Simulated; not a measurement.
**LiBr+ (doublet): PBE, BLYP, r2SCAN, B97M-V, PBE0, B3LYP, wB97M-V, B2PLYP over vertical gaps between states, def2-QZVPP**

How well do these functionals follow the top wave-function level for LiBr+ (doublet) over vertical gaps between states?

Method: def2-QZVPP, all electrons in the functionals, frozen cores in the correlation of double hybrids and RPA; program: unnamed code, Gaussian basis.

Plan: PBE, BLYP, r2SCAN, B97M-V, PBE0, B3LYP, wB97M-V, B2PLYP, at charge 1, doublet; charge 1, quartet.

4 further runs of the same task are left out: 4 set aside as unsound or not needed.

**1. The system**

The geometry is a PBE0/def2-TZVP stationary point (not a proven minimum). No spin-orbit coupling is included. The filled d shell of Br may be among the frozen orbitals whatever the setting's name suggests; the logs give the count.

2 atoms, charge 1, spin multiplicity 2.

Atoms are counted from 1 here; the program's logs count them from 0.

Bond lengths: Br1–Li2 2.512 Å.

No dispersion term is added; B97M-V, wB97M-V hold VV10 nonlocal correlation. B3LYP takes the VWN-RPA correlation.

The geometry shown and the zero of energy belong to the point charge 1, doublet. The yardstick, RCCSD(T), and other wave-function levels (R restricted, U unrestricted, valence and pair active spaces) come from earlier runs.

**2. PBE, charge 1, doublet**

The input, in.yaml:

```yaml
crystal:
  periodic: [false, false, false]
  atoms:
    - {symbol: Br, position_ang: [0.000000, 0.000000, 0.000000]}
    - {symbol: Li, position_ang: [0.000000, 0.000000, 2.512400]}
basis:
  gaussian: {orbitals: "def2-QZVPP.json"}
total_charge: 1
magnetization: {spin_polarized: true, initial_magnetization: 1}
hamiltonian: {xc: {name: PBE}}
output: {orbitals: {seedname: orbitals}}
```

Run with:

```sh
> dft run in.yaml --threads 1 --pin off --events-out ev --progress --plain --max-ram 2393MiB
```

Standard output:

```text
Functional definition: PBE
  name "PBE"
  cite "Perdew, Burke & Ernzerhof, Phys. Rev. Lett. 77, 3865 (1996) doi:10.1103/PhysRevLett.77.3865"
  parent pbe
  parameter kappa = 0.804
  parameter beta = 0.06672455060314922
  exchange = pbe_x(kappa = kappa, mu = beta*pi^2/3)
  correlation = pbe_c(beta = beta)
640 factors; their error is unknown
mean field evaluation 1: about -70232.0298 eV, gradient 2.1e1 eV
mean field evaluation 2: about -70231.8446 eV, gradient 2.9e1 eV
mean field evaluation 4: about -70234.1603 eV, gradient 1.1e0 eV
mean field evaluation 8: about -70234.1636 eV, gradient 1.8e-2 eV
mean field evaluation 16: about -70233.8720 eV, gradient 7.6e0 eV
mean field evaluation 32: about -70233.5236 eV, gradient 9.0e-1 eV
mean field -70234.14213781 eV, -2581.0571171531 hartree, gradient 3.9e-5 eV, S^2 0.752640; 7 other end points of the search recorded, 0 dependent functions left out
reference -70234.14216633 eV, -2581.0571182011 hartree; 19, 18 occupied and 105, 106 virtual orbitals, 640 factors
Total energy: -70234.14216633 eV, -2581.0571182011 hartree
```

Run time: 9 s. Hardware: 1 thread of Arm Neoverse V2, shared host.

From the report: ⟨S²⟩ of the determinant 0.753 (pure doublet: 0.75).

**3. PBE, charge 1, quartet**

in.yaml, as its differences from that of step 2:

```diff
@@ -8,3 +8,3 @@
 total_charge: 1
-magnetization: {spin_polarized: true, initial_magnetization: 1}
+magnetization: {spin_polarized: true, initial_magnetization: 3}
 hamiltonian: {xc: {name: PBE}}
```

The command is unchanged.

Standard output:

```text
Functional definition: PBE
  name "PBE"
  cite "Perdew, Burke & Ernzerhof, Phys. Rev. Lett. 77, 3865 (1996) doi:10.1103/PhysRevLett.77.3865"
  parent pbe
  parameter kappa = 0.804
  parameter beta = 0.06672455060314922
  exchange = pbe_x(kappa = kappa, mu = beta*pi^2/3)
  correlation = pbe_c(beta = beta)
640 factors; their error is unknown
mean field evaluation 1: about -70225.8489 eV, gradient 1.1e1 eV
mean field evaluation 2: about -70226.1960 eV, gradient 1.2e1 eV
mean field evaluation 4: about -70226.4768 eV, gradient 2.7e-1 eV
mean field evaluation 8: about -70226.4536 eV, gradient 1.7e-1 eV
mean field evaluation 16: about -70226.4536 eV, gradient 4.4e-5 eV
mean field evaluation 32: about -70225.4769 eV, gradient 4.5e-2 eV
mean field -70226.45362098 eV, -2580.7745693711 hartree, gradient 6.4e-6 eV, S^2 3.752303; 7 other end points of the search recorded, 0 dependent functions left out
reference -70226.45367031 eV, -2580.7745711838 hartree; 20, 17 occupied and 104, 107 virtual orbitals, 640 factors
Total energy: -70226.45367031 eV, -2580.7745711838 hartree
```

Run time: 12 s. Hardware: 1 thread of Arm Neoverse V2, shared host.

From the report: ⟨S²⟩ of the determinant 3.752 (pure quartet: 3.75).

From charge 1, doublet: +741.8 kJ/mol.

**4. BLYP, charge 1, doublet**

in.yaml, as its differences from that of step 3:

```diff
@@ -8,4 +8,3 @@
 total_charge: 1
-magnetization: {spin_polarized: true, initial_magnetization: 3}
-hamiltonian: {xc: {name: PBE}}
-output: {orbitals: {seedname: orbitals}}
+magnetization: {spin_polarized: true, initial_magnetization: 1}
+hamiltonian: {xc: {name: BLYP}}
```

Launched as before.

Standard output:

```text
Functional definition: BLYP
  name "BLYP"
  cite "Becke, Phys. Rev. A 38, 3098 (1988) doi:10.1103/PhysRevA.38.3098"
  cite "Lee, Yang & Parr, Phys. Rev. B 37, 785 (1988) doi:10.1103/PhysRevB.37.785"
  parameter beta = 0.0042
  parameter a = 0.04918
  parameter b = 0.132
  parameter c = 0.2533
  parameter d = 0.349
  exchange = b88_x(beta = beta)
  correlation = lyp_c(a = a, b = b, c = c, d = d)
640 factors; their error is unknown
mean field evaluation 1: about -70243.8764 eV, gradient 2.1e1 eV
mean field evaluation 2: about -70243.3464 eV, gradient 3.1e1 eV
mean field evaluation 4: about -70245.9637 eV, gradient 7.0e0 eV
mean field evaluation 8: about -70246.1711 eV, gradient 6.8e-1 eV
mean field evaluation 16: about -70246.1504 eV, gradient 1.8e-4 eV
mean field evaluation 32: about -70245.4803 eV, gradient 6.6e-6 eV
mean field -70246.15037327 eV, -2581.4984116667 hartree, gradient 2.0e-5 eV, S^2 0.751986; 6 other end points of the search recorded, 0 dependent functions left out
reference -70246.15060118 eV, -2581.4984200425 hartree; 19, 18 occupied and 105, 106 virtual orbitals, 640 factors
Total energy: -70246.15060118 eV, -2581.4984200425 hartree
```

Wall time 9.5 s (1 thread of Arm Neoverse V2, shared host).

From the report: ⟨S²⟩ of the determinant 0.752 (pure doublet: 0.75).

**5. BLYP, charge 1, quartet**

in.yaml, as its differences from that of step 4:

```diff
@@ -8,3 +8,3 @@
 total_charge: 1
-magnetization: {spin_polarized: true, initial_magnetization: 1}
+magnetization: {spin_polarized: true, initial_magnetization: 3}
 hamiltonian: {xc: {name: BLYP}}
```

Launched as before.

Standard output, cut to the lines that bear on the results:

```text
Functional definition: BLYP
  name "BLYP"
  cite "Becke, Phys. Rev. A 38, 3098 (1988) doi:10.1103/PhysRevA.38.3098"
  cite "Lee, Yang & Parr, Phys. Rev. B 37, 785 (1988) doi:10.1103/PhysRevB.37.785"
[...]
640 factors; their error is unknown
[...]
mean field -70238.40997912 eV, -2581.2139574285 hartree, gradient 8.8e-6 eV, S^2 3.751629; 7 other end points of the search recorded, 0 dependent functions left out
reference -70238.41024713 eV, -2581.2139672777 hartree; 20, 17 occupied and 104, 107 virtual orbitals, 640 factors
Total energy: -70238.41024713 eV, -2581.2139672777 hartree
```

Wall time 17 s (1 thread of Arm Neoverse V2, shared host).

From the report: ⟨S²⟩ of the determinant 3.752 (pure quartet: 3.75).

From charge 1, doublet: +746.8 kJ/mol.

**6. r2SCAN, charge 1, doublet**

in.yaml, as its differences from that of step 5:

```diff
@@ -8,3 +8,3 @@
 total_charge: 1
-magnetization: {spin_polarized: true, initial_magnetization: 3}
-hamiltonian: {xc: {name: BLYP}}
+magnetization: {spin_polarized: true, initial_magnetization: 1}
+hamiltonian: {xc: {name: r2SCAN}}
```

The command is unchanged.

Standard output, cut to the lines that bear on the results:

```text
Functional definition: r2SCAN
  name "r2SCAN"
  cite "Furness, Kaplan, Ning, Perdew & Sun, J. Phys. Chem. Lett. 11, 8208 (2020) doi:10.1021/acs.jpclett.0c02405"
  cite "Furness, Kaplan, Ning, Perdew & Sun, J. Phys. Chem. Lett. 11, 9248 (2020) doi:10.1021/acs.jpclett.0c03077"
  parent r2scan
[...]
640 factors; their error is unknown
[...]
mean field -70244.78564361 eV, -2581.4482587768 hartree, gradient 2.3e-5 eV, S^2 0.754845; 6 other end points of the search recorded, 0 dependent functions left out
reference -70244.78565401 eV, -2581.4482591591 hartree; 19, 18 occupied and 105, 106 virtual orbitals, 640 factors
Total energy: -70244.78565401 eV, -2581.4482591591 hartree
```

Run time: 20 s. Hardware: 1 thread of Arm Neoverse V2, shared host.

From the report: ⟨S²⟩ of the determinant 0.755 (pure doublet: 0.75).

**7. r2SCAN, charge 1, quartet**

in.yaml, as its differences from that of step 6:

```diff
@@ -8,3 +8,3 @@
 total_charge: 1
-magnetization: {spin_polarized: true, initial_magnetization: 1}
+magnetization: {spin_polarized: true, initial_magnetization: 3}
 hamiltonian: {xc: {name: r2SCAN}}
```

The command is unchanged.

Standard output, cut to the lines that bear on the results:

```text
Functional definition: r2SCAN
  name "r2SCAN"
  cite "Furness, Kaplan, Ning, Perdew & Sun, J. Phys. Chem. Lett. 11, 8208 (2020) doi:10.1021/acs.jpclett.0c02405"
  cite "Furness, Kaplan, Ning, Perdew & Sun, J. Phys. Chem. Lett. 11, 9248 (2020) doi:10.1021/acs.jpclett.0c03077"
  parent r2scan
[...]
640 factors; their error is unknown
[...]
mean field -70236.78199651 eV, -2581.1541301708 hartree, gradient 4.0e-6 eV, S^2 3.754415; 8 other end points of the search recorded, 0 dependent functions left out
reference -70236.78201944 eV, -2581.1541310136 hartree; 20, 17 occupied and 104, 107 virtual orbitals, 640 factors
Total energy: -70236.78201944 eV, -2581.1541310136 hartree
```

Run time: 48 s. Hardware: 1 thread of Arm Neoverse V2, shared host; peak memory 0.27 GiB.

From the report: ⟨S²⟩ of the determinant 3.754 (pure quartet: 3.75).

From charge 1, doublet: +772.2 kJ/mol.

**8. B97M-V, charge 1, doublet**

in.yaml, as its differences from that of step 7:

```diff
@@ -8,3 +8,3 @@
 total_charge: 1
-magnetization: {spin_polarized: true, initial_magnetization: 3}
-hamiltonian: {xc: {name: r2SCAN}}
+magnetization: {spin_polarized: true, initial_magnetization: 1}
+hamiltonian: {xc: {name: B97M-V}}
```

Same command.

Standard output, cut to the lines that bear on the results:

```text
Functional definition: B97M-V
  name "B97M-V"
  cite "Mardirossian & Head-Gordon, J. Chem. Phys. 142, 074111 (2015) doi:10.1063/1.4907719"
  cite "Becke, J. Chem. Phys. 107, 8554 (1997) doi:10.1063/1.475007"
  cite "Vydrov & Van Voorhis, J. Chem. Phys. 133, 244103 (2010) doi:10.1063/1.3521275"
  # Of w^i u^j: cxij and so on, Table III.
[...]
  gx(w, u) = cx00 + cx01*u + cx02*u^2 + (cx10 + cx11*u)*w
  gss(w, u) = css00 + css02*u^2 + css10*w + (css32*w^3 + css42*w^4)*u^2
  gos(w, u) = cos00 + cos01*u + cos03*u^3 + cos10*w + cos32*w^3*u^2
[...]
      + integral(e_c_pw_mod_opposite_spin*gos(b97_w_opposite, b97_u_opposite)) + vv10(b, c)
640 factors; their error is unknown
[...]
mean field -70233.40959824 eV, -2581.0301968205 hartree, gradient 3.5e-5 eV, S^2 0.754576; 6 other end points of the search recorded, 0 dependent functions left out
reference -70233.40963852 eV, -2581.0301983007 hartree; 19, 18 occupied and 105, 106 virtual orbitals, 640 factors
Total energy: -70233.40963852 eV, -2581.0301983007 hartree
```

It took 30 s on 1 thread of Arm Neoverse V2, shared host; peak memory 0.29 GiB.

From the report: ⟨S²⟩ of the determinant 0.755 (pure doublet: 0.75).

**9. B97M-V, charge 1, quartet**

in.yaml, as its differences from that of step 8:

```diff
@@ -8,3 +8,3 @@
 total_charge: 1
-magnetization: {spin_polarized: true, initial_magnetization: 1}
+magnetization: {spin_polarized: true, initial_magnetization: 3}
 hamiltonian: {xc: {name: B97M-V}}
```

The command is unchanged.

Standard output, cut to the lines that bear on the results:

```text
Functional definition: B97M-V
  name "B97M-V"
  cite "Mardirossian & Head-Gordon, J. Chem. Phys. 142, 074111 (2015) doi:10.1063/1.4907719"
  cite "Becke, J. Chem. Phys. 107, 8554 (1997) doi:10.1063/1.475007"
  cite "Vydrov & Van Voorhis, J. Chem. Phys. 133, 244103 (2010) doi:10.1063/1.3521275"
  # Of w^i u^j: cxij and so on, Table III.
[...]
  gx(w, u) = cx00 + cx01*u + cx02*u^2 + (cx10 + cx11*u)*w
  gss(w, u) = css00 + css02*u^2 + css10*w + (css32*w^3 + css42*w^4)*u^2
  gos(w, u) = cos00 + cos01*u + cos03*u^3 + cos10*w + cos32*w^3*u^2
[...]
      + integral(e_c_pw_mod_opposite_spin*gos(b97_w_opposite, b97_u_opposite)) + vv10(b, c)
640 factors; their error is unknown
[...]
mean field -70225.55682364 eV, -2580.7416126765 hartree, gradient 6.3e-6 eV, S^2 3.754145; 5 other end points of the search recorded, 0 dependent functions left out
reference -70225.55689417 eV, -2580.7416152686 hartree; 20, 17 occupied and 104, 107 virtual orbitals, 640 factors
Total energy: -70225.55689417 eV, -2580.7416152686 hartree
```

Wall time 33 s (1 thread of Arm Neoverse V2, shared host); peak memory 0.32 GiB.

From the report: ⟨S²⟩ of the determinant 3.754 (pure quartet: 3.75).

From charge 1, doublet: +757.7 kJ/mol.

**10. PBE0, charge 1, doublet**

in.yaml, as its differences from that of step 9:

```diff
@@ -8,3 +8,4 @@
 total_charge: 1
-magnetization: {spin_polarized: true, initial_magnetization: 3}
-hamiltonian: {xc: {name: B97M-V}}
+magnetization: {spin_polarized: true, initial_magnetization: 1}
+hamiltonian: {xc: {name: PBE0}}
+output: {orbitals: {seedname: orbitals}}
```

Launched as before.

Standard output:

```text
Functional definition: PBE0
  name "PBE0"
  cite "Adamo & Barone, J. Chem. Phys. 110, 6158 (1999) doi:10.1063/1.478522"
  cite "Perdew, Burke & Ernzerhof, Phys. Rev. Lett. 77, 3865 (1996) doi:10.1103/PhysRevLett.77.3865"
  parent pbe
  parameter a = 0.25
  parameter kappa = 0.804
  parameter beta = 0.06672455060314922
  exchange = (1 - a)*pbe_x(kappa = kappa, mu = beta*pi^2/3) + a*exact_x
  correlation = pbe_c(beta = beta)
718 factors; their error is unknown
mean field evaluation 1: about -70234.9837 eV, gradient 1.9e1 eV
mean field evaluation 2: about -70235.7758 eV, gradient 2.1e1 eV
mean field evaluation 4: about -70236.5187 eV, gradient 2.1e-1 eV
mean field evaluation 8: about -70236.6863 eV, gradient 9.8e-3 eV
mean field evaluation 16: about -70236.6734 eV, gradient 1.6e0 eV
mean field -70236.68634991 eV, -2581.1506152233 hartree, gradient 1.7e-5 eV, S^2 0.753676; 1 other end points of the search recorded, 0 dependent functions left out
reference -70236.68637094 eV, -2581.1506159961 hartree; 19, 18 occupied and 105, 106 virtual orbitals, 718 factors
Total energy: -70236.68637094 eV, -2581.1506159961 hartree
```

Run time: 4.1 s. Hardware: 1 thread of Arm Neoverse V2, shared host.

From the report: ⟨S²⟩ of the determinant 0.754 (pure doublet: 0.75).

(Continued in part 2 of 2.)
